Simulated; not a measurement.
# P: energy landscapes, part 2 of 2

Aim: for P, map the energy as atom 1 (P) is pushed off its site.

DFT PBE+D3(BJ), scalar-relativistic, plane waves, PAW. The steps go on from the part before.

## (10) At x = -0.450 Å

input.yaml reads:

```yaml
crystal:
  lattice:
    - [1.6612621438, -5.0957604168, 0.0]
    - [1.6612621438, 5.0957604168, 0.0]
    - [0.0, 0.0, 4.1668618235]
  atoms:
    - { symbol: P, position: [0.2073810465, 0.9946203573, 1.0000489736] }
    - { symbol: P, position: [0.6063803446, 0.3936196554, 0.5719027966] }
    - { symbol: P, position: [0.8936196554, 0.1063803446, 0.0719027966] }
    - { symbol: P, position: [0.3936196554, 0.6063803446, 0.4280972034] }
basis:
  ecutwfc: 420
kpoints:
  mp_grid: { grid: [16, 16, 12] }
hamiltonian:
  xc: pbe
  dispersion: d3bj
scf:
  occupations: { method: gaussian, width: 0.15 }
output:
  forces: true
  stress: true
  eigenvalues: true
```

Command:

```console
$ dft run input.yaml --threads 1 --pin off --max-ram 2560MiB --backend cpu --events-out ev --progress --plain --runs-dir out
```

Output, shortened:

```text
Warning: RAYON_NUM_THREADS=1 ignored (pool sized by the plan → 1); use --threads N
[...]
Pseudopotentials: kind: paw
Pseudopotential: P, paw, valence charge 5, recommended cutoff 420 eV (normal), P.paw
Functional definition: PBE
[...]
Crystal: 4 atoms, lattice volume = 70.548 Å³
Basis set: ecut = 420 eV, 1373 PW (Γ), exchange–correlation on 72×72×60 points (8 copies of the dense FFT grid, shifted against one another)
Bands: 14, of which v1, the nominal top of the filled ones, is band 10 counted from 1 (9 counted from 0)
Symmetry: 1 space group operations
Space group: P1 (ITA 1), of the structure as read, at distance tolerance 4.1e-5 Å
k-points: 1540 of 3072 (time reversal used)
[...]
SCF iter   1: F=—  HF=-3023.534653 eV  |F-HF|=—  |Δ(HF+E_count)|=         —  Δρ=2.80e-3  dr2=5.02e-3  ethr=1.77e-3  ⟨swp⟩=7.2  Hψ=153921  notcnv=0
[...]
SCF iter   6: F=-3023.533869 eV  HF=-3023.533869 eV  |F-HF|=1.62e-8  |Δ(HF+E_count)|=   5.88e-8  Δρ=8.11e-6  dr2=6.81e-8  ethr=5.00e-10  ⟨swp⟩=8.8  Hψ=133888  notcnv=0
[...]
SCF converged after 6 iterations
Free energy (F): -3023.533869 eV
[...]
E sigma→0 (E₀):  -3023.527844 eV
Entropy (-TS):   -0.012051 eV (-3.013 meV/atom)
Fermi energy:    8.227729 eV
[...]
--- Forces (eV/Å), atoms counted from 1 ---
  atom   1  P     -1.05058441    -0.27349017    -1.27012283
  atom   2  P      0.75238912    -0.15294741     0.78063317
  atom   3  P      0.03449242     0.11759956    -0.13019007
  atom   4  P      0.26370547     0.30876555     0.61970669
[...]
--- Stress (GPa, compression-positive) ---
       -0.332349       1.560965      -1.049635
        1.560965       0.737800       2.499863
       -1.049635       2.499863      -5.522241
  P = ⅓ Tr σ = -1.7056 GPa (-17.056 kbar)
--- Band table (eV; the first three rows and the last of 1540) ---
  k-point 0: bands = ["-7.4238", "-3.6528", "-0.7525", "1.2159", "2.7199", "4.1871", "4.7496", "5.4229", "6.6777", "7.3778", "9.5488", "10.1446", "10.3947", "12.5317"]
[...]
```

Wall time 69 s (1 thread of Intel Xeon 6975P-C (Granite Rapids), shared host); peak memory 1.8 GiB.

## (11) At x = 0.338 Å

Edit input.yaml of step 10 so:

```diff
@@ -6,3 +6,3 @@
   atoms:
-    - { symbol: P, position: [0.2073810465, 0.9946203573, 1.0000489736] }
+    - { symbol: P, position: [0.0306298181, 0.8178691289, 0.8741333757] }
     - { symbol: P, position: [0.6063803446, 0.3936196554, 0.5719027966] }
@@ -23 +23,5 @@
   eigenvalues: true
+  write_density: true
+  write_potential: true
+  elf: true
+  volumetric_format: npy
```

Command:

```console
$ dft run input.yaml --threads 1 --pin off --max-ram 2560MiB --backend cpu --events-out ev --progress --plain --runs-dir out
```

Output:

```text
Warning: RAYON_NUM_THREADS=1 ignored (pool sized by the plan → 1); use --threads N
[... 8 set-up lines as earlier in the session ...]
Crystal: 4 atoms, lattice volume = 70.548 Å³
Basis set: ecut = 420 eV, 1373 PW (Γ), exchange–correlation on 72×72×60 points (8 copies of the dense FFT grid, shifted against one another)
Bands: 14, of which v1, the nominal top of the filled ones, is band 10 counted from 1 (9 counted from 0)
[... 2 set-up lines as earlier in the session ...]
k-points: 1540 of 3072 (time reversal used)
[... 6 set-up lines as earlier in the session ...]
SCF iter   1: F=—  HF=-3023.160982 eV  |F-HF|=—  |Δ(HF+E_count)|=         —  Δρ=3.14e-3  dr2=5.60e-3  ethr=1.77e-3  ⟨swp⟩=7.6  Hψ=160636  notcnv=0
preconditioner: auto → Kerker (q_TF=auto, 2.211 Å⁻¹)  [metal: Δε(μ)=0.003 eV  Ē_g=9.117 eV  σ=0.150 eV  W_gap=0.01  n_scr=12 (ndim 8)  ℏωp=19.8 eV  f_vac=0.000  D(μ)=0.39/eV (n_scr^D=0)]
SCF iter   2: F=—  HF=-3023.159564 eV  |F-HF|=—  |Δ(HF+E_count)|=   1.42e-3  Δρ=1.89e-3  dr2=2.42e-3  ethr=2.80e-5  ⟨swp⟩=2.3  Hψ=45312  notcnv=0
SCF iter   3: F=—  HF=-3023.159344 eV  |F-HF|=—  |Δ(HF+E_count)|=   2.20e-4  Δρ=4.43e-4  dr2=1.69e-4  ethr=1.21e-5  ⟨swp⟩=2.3  Hψ=35069  notcnv=0
SCF iter   4: F=—  HF=-3023.159320 eV  |F-HF|=—  |Δ(HF+E_count)|=   2.44e-5  Δρ=2.08e-4  dr2=3.11e-5  ethr=8.45e-7  ⟨swp⟩=2.5  Hψ=34964  notcnv=0
SCF iter   5: F=—  HF=-3023.159329 eV  |F-HF|=—  |Δ(HF+E_count)|=   9.70e-6  Δρ=4.80e-5  dr2=2.33e-6  ethr=1.56e-7  ⟨swp⟩=2.3  Hψ=36676  notcnv=0
SCF iter   6: F=—  HF=-3023.159329 eV  |F-HF|=—  |Δ(HF+E_count)|=   3.00e-7  Δρ=1.84e-5  dr2=4.46e-7  ethr=1.17e-8  ⟨swp⟩=2.6  Hψ=35293  notcnv=0
SCF iter   7: F=-3023.159329 eV  HF=-3023.159329 eV  |F-HF|=1.69e-8  |Δ(HF+E_count)|=   7.95e-8  Δρ=3.47e-6  dr2=2.46e-8  ethr=5.00e-10  ⟨swp⟩=14.2  Hψ=201405  notcnv=0
SCF 1 converged in 7 iterations: F = -3023.159329 eV  dr2 = 2.46e-8
SCF converged after 7 iterations
Free energy (F): -3023.159329 eV
Harris-Foulkes:  -3023.159329 eV  (|F-HF|=1.69e-8)
Internal energy: -3023.155019 eV  (E = F + TS)
E sigma→0 (E₀):  -3023.157174 eV
Entropy (-TS):   -0.004310 eV (-1.078 meV/atom)
Fermi energy:    8.422026 eV
--- Per-component energies (eV) ---
  E_band       = 31.946390
  E_kinetic    = 286.535489
  E_local      = -245.151250  (includes V_loc(G=0)·N_el)
  E_nonlocal   = 136.953480
  E_hartree    = 64.537350
  E_xc         = -247.476478
  E_vxc        = -245.073607  (∫ρ·V_xc dr)
  E_paw        = -2277.679707  (= ΣΔE_a)
  E_vpaw       = -30.391164  (= ΣTr[D̂ρ^β])
  E_aug_tail   = 0.000013  (compensation charges beyond the density's cutoff)
  E_ewald      = -739.282810
  E_disp       = -1.591105  (pairwise vdW)
  E_smearing   = -0.004310  (= −TS)
  E_closure    = -0.000000  (closes the sum)
  Σ components = -3023.159329   (vs F -3023.159329, Δ=0.00e0)
--- Forces (eV/Å), atoms counted from 1 ---
  atom   1  P      5.14303858     0.02640184     5.00022765
  atom   2  P     -4.60316335     0.21884291    -4.37213234
  atom   3  P     -0.32111255    -0.10546721    -0.13997378
  atom   4  P     -0.21876405    -0.13976230    -0.48812351
  max |Σ_I F_I| component: 1.52e-5 eV/Å
--- Stress (GPa, compression-positive) ---
       11.634576      -2.583713      12.760037
       -2.583714      -1.114986      -2.671732
       12.760036      -2.671732      11.311958
  P = ⅓ Tr σ = 7.2772 GPa (72.772 kbar)
--- Band table (eV; the first three rows and the last of 1540) ---
  k-point 0: bands = ["-7.8311", "-4.7260", "-0.3516", "1.0705", "3.5378", "3.9313", "4.4598", "5.2603", "6.0907", "7.2343", "8.6879", "8.9344", "10.1128", "12.4627"]
  k-point 1: bands = ["-7.7905", "-4.7610", "-0.4569", "1.0921", "3.5811", "3.8522", "4.3372", "5.3603", "6.4332", "6.9278", "8.4760", "9.4883", "10.1359", "12.2599"]
  k-point 2: bands = ["-7.6711", "-4.8736", "-0.6743", "1.1298", "3.1269", "3.9522", "4.6549", "5.4421", "6.2631", "7.1469", "8.4773", "10.0135", "10.4033", "11.8185"]
  k-point 1539: bands = ["-6.7279", "-5.6496", "-1.6569", "-0.8222", "4.1592", "5.3954", "5.7956", "6.4757", "7.1354", "7.2222", "9.0531", "9.6679", "10.9206", "11.2329"]
```

Wall time 1.7 min (1 thread of Intel Xeon 6975P-C (Granite Rapids), shared host); peak memory 1.8 GiB.

Density in a lattice plane of the grid's cell (edges 5.36 and 4.17 Å, at 0.106 of the third edge), which holds P.

Ten even steps from ' ' (0.05 e/Å³) to '@' (0.73 e/Å³):
```
@@##++++++++++++==--::..        ..--**@@@@@@%%@@
**++====++++**##**++--::..      ..::==**##%%####
--::----==**##%%##**==::..        ....::--====--
......::==++##%%%%##++--..            ..........
    ..::--==**%%%%%%**==::..                    
      ..::--++##%%%%**++--..                    
      ....::==++**##**++--::..                  
        ..::--==++++++==--....                  
....      ....::--------::..          ..........
::....      ....::::::....          ..::::----::
--::..            ....            ..::--==++++++
**==::..                        ..::==++##%%%%##
%%**--::..                      ..--++####****%%
%%##++--::......                ::==####==::::++
%%%%**==--::::::....          ..::++%%%%==    ==
@@%%**++======----::..        ..::++%%@@##==--**
```
Columns run along the first of these edges and rows up along the second, over one cell in 24 and 16 even steps from the bottom left corner. Atoms in the plane (fractional): P at (0.89, 0.07).

ELF in the same plane.

Ten even steps from ' ' (0.01) to '@' (0.95):
```
%%%%####********##**++--..    --##@@@@@@@@##**##
####********########**==::    ..==%%@@@@@@@@%%%%
++======++**##%%%%%%**==::..    ..==##%%@@%%%%##
::::::--++##%%%%%%%%##++--::      ..--==++++==--
  ....::==**%%%%@@%%##**++--..        ..........
    ....--++##%%%%%%%%##**==::..                
      ..::==**##%%%%%%%%##**--..                
..    ....--==**##%%%%%%%%**--..        ........
::....  ..::--++##%%%%%%##++::..    ......::::::
--::....  ..::--++######**--..    ..::::----====
++==::..      ..::======--..    ..::--==++++++**
**++==::..        ........    ..::==++**++++****
****++--::......              ::==**##**--::::==
==##**++--------::::..      ..--**%%%%++..    ..
++%%##**++++++++++==--..    ..==%%@@@@**..      
##%%%%##************==::..  ..==%%@@@@@@++..  --
```
Columns run along the first of these edges and rows up along the second, over one cell in 24 and 16 even steps from the bottom left corner. Atoms in the plane (fractional): P at (0.89, 0.07).

Both are smooth fields of the valence electrons: close to the nuclei they are not physical.

Outside the cores ELF peaks at 0.97 beside P, off the lines to its neighbours, 0.9 Å from P; 0.91 on the P–P line, 1.0 Å from P.

## (12) Point x = -0.225 Å

Edit input.yaml of step 11 so:

```diff
@@ -6,3 +6,3 @@
   atoms:
-    - { symbol: P, position: [0.0306298181, 0.8178691289, 0.8741333757] }
+    - { symbol: P, position: [0.1568806956, 0.9441200064, 0.9640730885] }
     - { symbol: P, position: [0.6063803446, 0.3936196554, 0.5719027966] }
@@ -23,5 +23 @@
   eigenvalues: true
-  write_density: true
-  write_potential: true
-  elf: true
-  volumetric_format: npy
```

Command:

```console
$ dft run input.yaml --threads 1 --pin off --max-ram 2560MiB --backend cpu --events-out ev --progress --plain --runs-dir out
```

Output, shortened:

```text
Warning: RAYON_NUM_THREADS=1 ignored (pool sized by the plan → 1); use --threads N
[...]
[... 3 set-up lines as earlier in the session ...]
[...]
Crystal: 4 atoms, lattice volume = 70.548 Å³
Basis set: ecut = 420 eV, 1373 PW (Γ), exchange–correlation on 72×72×60 points (8 copies of the dense FFT grid, shifted against one another)
Bands: 14, of which v1, the nominal top of the filled ones, is band 10 counted from 1 (9 counted from 0)
[... 2 set-up lines as earlier in the session ...]
k-points: 1540 of 3072 (time reversal used)
[...]
SCF iter   1: F=—  HF=-3023.935823 eV  |F-HF|=—  |Δ(HF+E_count)|=         —  Δρ=2.67e-3  dr2=3.98e-3  ethr=1.77e-3  ⟨swp⟩=7.3  Hψ=154573  notcnv=0
[...]
SCF iter   6: F=-3023.935318 eV  HF=-3023.935318 eV  |F-HF|=2.72e-8  |Δ(HF+E_count)|=   7.70e-8  Δρ=5.81e-6  dr2=5.00e-8  ethr=5.00e-10  ⟨swp⟩=8.1  Hψ=129593  notcnv=0
[...]
SCF converged after 6 iterations
Free energy (F): -3023.935318 eV
[...]
E sigma→0 (E₀):  -3023.932479 eV
Entropy (-TS):   -0.005680 eV (-1.420 meV/atom)
Fermi energy:    8.396056 eV
[...]
--- Forces (eV/Å), atoms counted from 1 ---
  atom   1  P     -1.12818077    -0.09701397    -1.28637694
  atom   2  P      0.87638861    -0.10580005     0.93766526
  atom   3  P      0.11657902     0.05756595     0.04407040
  atom   4  P      0.13521414     0.14521392     0.30465329
[...]
--- Stress (GPa, compression-positive) ---
       -0.165327       1.271312      -2.177217
        1.271312       0.590773       1.636302
       -2.177217       1.636302      -3.698314
  P = ⅓ Tr σ = -1.0910 GPa (-10.910 kbar)
--- Band table (eV; the first three rows and the last of 1540) ---
  k-point 0: bands = ["-7.4075", "-3.8371", "-0.7238", "1.2567", "3.1148", "4.2321", "4.6628", "5.5399", "6.4262", "7.1103", "9.7944", "9.8936", "10.5403", "12.1580"]
[...]
```

Run time: 68 s. Hardware: 1 thread of Intel Xeon 6975P-C (Granite Rapids), shared host; peak memory 1.8 GiB.

## (13) Variant: accuracy high, ecutwfc left out

Edit input.yaml of step 12 so:

```diff
@@ -10,4 +10,2 @@
     - { symbol: P, position: [0.3936196554, 0.6063803446, 0.4280972034] }
-basis:
-  ecutwfc: 420
 kpoints:
@@ -21,3 +19,4 @@
   forces: true
+  eigenvalues: true
   stress: true
-  eigenvalues: true
+accuracy: high
```

Command:

```console
$ dft run input.yaml --threads 1 --pin off --max-ram 2560MiB --backend cpu --events-out ev --progress --plain --runs-dir out
```

Output, shortened:

```text
Warning: RAYON_NUM_THREADS=1 ignored (pool sized by the plan → 1); use --threads N
[...]
[... 3 set-up lines as earlier in the session ...]
[...]
Crystal: 4 atoms, lattice volume = 70.548 Å³
Basis set: ecut = 420 eV, 1373 PW (Γ), exchange–correlation on 90×90×64 points (8 copies of the dense FFT grid, shifted against one another)
Bands: 14, of which v1, the nominal top of the filled ones, is band 10 counted from 1 (9 counted from 0)
[... 2 set-up lines as earlier in the session ...]
k-points: 1540 of 3072 (time reversal used)
[...]
SCF iter   1: F=—  HF=-3023.935828 eV  |F-HF|=—  |Δ(HF+E_count)|=         —  Δρ=2.67e-3  dr2=3.98e-3  ethr=1.77e-3  ⟨swp⟩=7.3  Hψ=154580  notcnv=0
[...]
SCF iter   9: F=-3023.935318 eV  HF=-3023.935318 eV  |F-HF|=7.73e-12  |Δ(HF+E_count)|=  2.14e-11  Δρ=1.06e-7  dr2=1.71e-11  ethr=1.00e-12  ⟨swp⟩=6.0  Hψ=88985  notcnv=0
[...]
SCF converged after 9 iterations
Free energy (F): -3023.935318 eV
[...]
E sigma→0 (E₀):  -3023.932479 eV
Entropy (-TS):   -0.005680 eV (-1.420 meV/atom)
Fermi energy:    8.396069 eV
[...]
--- Forces (eV/Å), atoms counted from 1 ---
  atom   1  P     -1.12819527    -0.09703410    -1.28638909
  atom   2  P      0.87640914    -0.10582315     0.93765471
  atom   3  P      0.11657055     0.05760873     0.04408909
  atom   4  P      0.13521561     0.14524824     0.30464515
[...]
--- Stress (GPa, compression-positive) ---
       -0.164891       1.271297      -2.177250
        1.271297       0.590860       1.636348
       -2.177250       1.636348      -3.698162
  P = ⅓ Tr σ = -1.0907 GPa (-10.907 kbar)
--- Band table (eV; the first three rows and the last of 1540) ---
  k-point 0: bands = ["-7.4075", "-3.8370", "-0.7238", "1.2568", "3.1149", "4.2320", "4.6629", "5.5400", "6.4263", "7.1103", "9.7944", "9.8936", "10.5404", "12.1580"]
[...]
```

It took 94 s on 1 thread of Intel Xeon 6975P-C (Granite Rapids), shared host; peak memory 1.8 GiB.

```tsv
run	ending	energy change	pressure (GPa)	gap (eV)	force (eV/Å)	cycles	time
step 12	converged	0	-1.1	0.00	1.71	6	68 s
variant	converged	0.0 meV/atom	-1.1	0.00	1.71	9	94 s
```

The changed input (accuracy level) leaves the energy the same to the digits printed.

## (14) Results of the scan

All points in order; energies are free energies above the reference cell:

```tsv
x (Å)	ΔE (meV/cell)	force on the moved atoms (eV/Å)	pressure (GPa)
-0.450	627.5	1.630	-1.7
-0.225	226.0	1.698	-1.1
0.000	0.0	0.003	0.0
0.338	1002.0	-7.167	7.3
```

## (15) Results

The summary covers parts 1 to 2.

| quantity | value |
| --- | --- |
| force constant along x, from the points at -0.150, 0 and 0.225 Å (moving one atom along a line, step 3) | 9.76 eV/Å² |
| force constant along x, from the points at -0.225, 0 and 0.338 Å (one-atom displacement scan, step 9) | 13.02 eV/Å² |
| step 7, run with mp_grid.grid [11, 11, 8], occupations.method tetrahedron, width left out (against step 6) | 0.0 meV/atom |
| step 13, run with accuracy high, ecutwfc left out (against step 12) | 0.0 meV/atom |

Moving one atom along a line, step 3: the restoring force grows by 9.76 eV/Å per Å near the site; for the mass of P against a rigid frame that is a vibration of about 293 cm⁻¹. The step of 0.23 Å is wide, so anharmonic terms mix in. The undisturbed cell stays the lowest of the sampled points. One-atom displacement scan, step 9: near the site the force constant is 13.02 eV/Å²; for the mass of P against a rigid frame that is a vibration of about 338 cm⁻¹. The step of 0.34 Å is wide, so anharmonic terms mix in.
